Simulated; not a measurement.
# BaSnO3: substituted relatives

Method: DFT PBE, scalar-relativistic, plane waves, PAW.

### 1 The structure to begin with

The structure is cubic, space group Pm-3m (No. 221). The conventional cell has a = 4.176 Å, b = 4.176 Å, c = 4.176 Å, α = 90.00°, β = 90.00°, γ = 90.00°. Around Ba (site symmetry m-3m) lie 12 O at 2.95 Å. Sn (site symmetry m-3m) has 6 O at 2.09 Å as nearest neighbours. O (site symmetry 4/mmm) is surrounded by 2 Sn at 2.09 Å and 4 Ba at 2.95 Å.

Structure file:

```cif
data_structure
_symmetry_space_group_name_H-M 'P 1'
_symmetry_Int_Tables_number 1
_cell_length_a 4.1758
_cell_length_b 4.1758
_cell_length_c 4.1758
_cell_angle_alpha 90.000
_cell_angle_beta 90.000
_cell_angle_gamma 90.000
_cell_volume 72.82
loop_
_atom_site_label
_atom_site_type_symbol
_atom_site_fract_x
_atom_site_fract_y
_atom_site_fract_z
_atom_site_occupancy
Ba1 Ba 0.50000 0.50000 0.50000 1
Sn1 Sn 0.00000 0.00000 0.00000 1
O1 O 0.50000 0.00000 0.00000 1
O2 O 0.00000 0.50000 0.00000 1
O3 O 0.00000 0.00000 0.50000 1
```

This cell was relaxed beforehand with the same method: volume 14.56 Å³/atom, gap on the mesh 0.48 eV.

### 2 Sn → Ti: the starting cell

Atoms that may carry a moment start with parallel spins.

### 3 Probe: one point on a coarse mesh (BaTiO3)

File input.yaml:

```yaml
crystal:
  lattice:
    - [4.2791219523, 0.0, 0.0]
    - [0.0, 4.2791219523, 0.0]
    - [0.0, 0.0, 4.2791219523]
  atoms:
    - { symbol: Ba, position: [0.5, 0.5, 0.5] }
    - { symbol: Ti, position: [0.0, 0.0, 0.0], spin: 1.0 }
    - { symbol: O, position: [0.5, 0.0, 0.0] }
    - { symbol: O, position: [0.0, 0.5, 0.0] }
    - { symbol: O, position: [0.0, 0.0, 0.5] }
basis:
  ecutwfc: 420
kpoints:
  mp_grid: { grid: [4, 4, 4] }
hamiltonian:
  xc: pbe
scf:
  occupations: { method: gaussian, width: 0.1 }
  lower_state_search: "off"
output:
  forces: true
  stress: true
  eigenvalues: true
  populations: true
magnetization:
  spin_polarized: true
```

Started as:

```sh
dft run input.yaml --threads 1 --pin off --max-ram 2560MiB --backend cpu --events-out ev --progress --plain --runs-dir out
```

Q: Estimate wall time and peak memory on 1 thread of Intel Xeon Platinum 8488C (Sapphire Rapids), shared host.

About 3.4 s, with a peak of 0.42 GiB.
